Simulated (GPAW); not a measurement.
Write an ASE script for GPAW 26.7.0 that does the following.

- Task: equation of state
- Functional: PBEsol
- Potentials or basis: PAW data sets generated in the run's folder for this functional
- Cutoff: 600 eV
- Basis: pw
- k mesh: 9 × 9 × 9
- Occupations: fermi-dirac, width 0.05 eV
- Spin: collinear spin, ferromagnetic start
- Starting moments: [0.0, 2.0] μB
- Maxiter: 150
- Eos scales: [0.94, 0.96, 0.98, 1.0, 1.02, 1.04, 1.06]

TaCo:

```
CELL_PARAMETERS angstrom
3.06840 0.00000 0.00000
0.00000 3.06840 0.00000
0.00000 0.00000 3.06840
ATOMIC_POSITIONS crystal
Ta 0.00000 0.00000 0.00000
Co 0.50000 0.50000 0.50000
```

The cell comes from a database or a generator and needn't be the stable form of this composition.

One way to write it, as run:

run.py

```python
from ase import Atoms
from ase.eos import EquationOfState
from ase.io import Trajectory
from ase.units import GPa
from gpaw import GPAW, PW, setup_paths

setup_paths.insert(0, '.')

atoms = Atoms(['Ta', 'Co'],
              cell=[[3.068399, 0.0, 0.0],
                    [0.0, 3.068399, 0.0],
                    [0.0, 0.0, 3.068399]],
              scaled_positions=[[0.0, 0.0, 0.0],
                                [0.5, 0.5, 0.5]],
              pbc=True)
atoms.set_initial_magnetic_moments([0.0, 2.0])

traj = Trajectory('eos.traj', 'w')
volumes, energies = [], []
for x in [0.94, 0.96, 0.98, 1.0, 1.02, 1.04, 1.06]:
    a = atoms.copy()
    a.set_cell(atoms.cell * x**(1 / 3), scale_atoms=True)
    calc = GPAW(mode=PW(600),
                xc='PBEsol',
                kpts={'size': (9, 9, 9), 'gamma': True},
                occupations={'name': 'fermi-dirac', 'width': 0.05},
                nbands=23,
                convergence={'density': 1e-05, 'energy': 1e-05},
                maxiter=150,
                txt=f'eos-{x:.2f}.txt')
    a.calc = calc
    energies.append(a.get_potential_energy(force_consistent=True))
    volumes.append(a.get_volume())
    p = -a.get_stress()[:3].mean() / GPa
    calc.write(f'eos-{x:.2f}.gpw')
    traj.write(a)
    print(f'{x:.2f} {volumes[-1]:10.4f} A^3 {energies[-1]:14.6f} eV {p:9.3f} GPa', flush=True)

v0, e0, B = EquationOfState(volumes, energies, eos='birchmurnaghan').fit()
print(f'V0 = {v0:.4f} A^3, E0 = {e0:.6f} eV, B0 = {B / GPa:.2f} GPa')
```

Potentials or basis: PAW data sets generated in the run's folder for this functional, pw.

Launch:

```console
$ gpaw-setup -f PBEsol Co Ta
$ OMP_NUM_THREADS=1 python run.py
```

Results of the run:

```yaml
Equilibrium_volume: "14.07 Å³/atom (rough: see the caveat)"
Bulk_modulus: 204 GPa (rough)
```

Caveat: the fit is doubtful: noisy points or a state that changes with volume.

Run time: 5.3 min on 1 thread of AMD EPYC 7R43 64-Core Processor (Zen 3), on a shared host, peak memory 0.31 GiB.
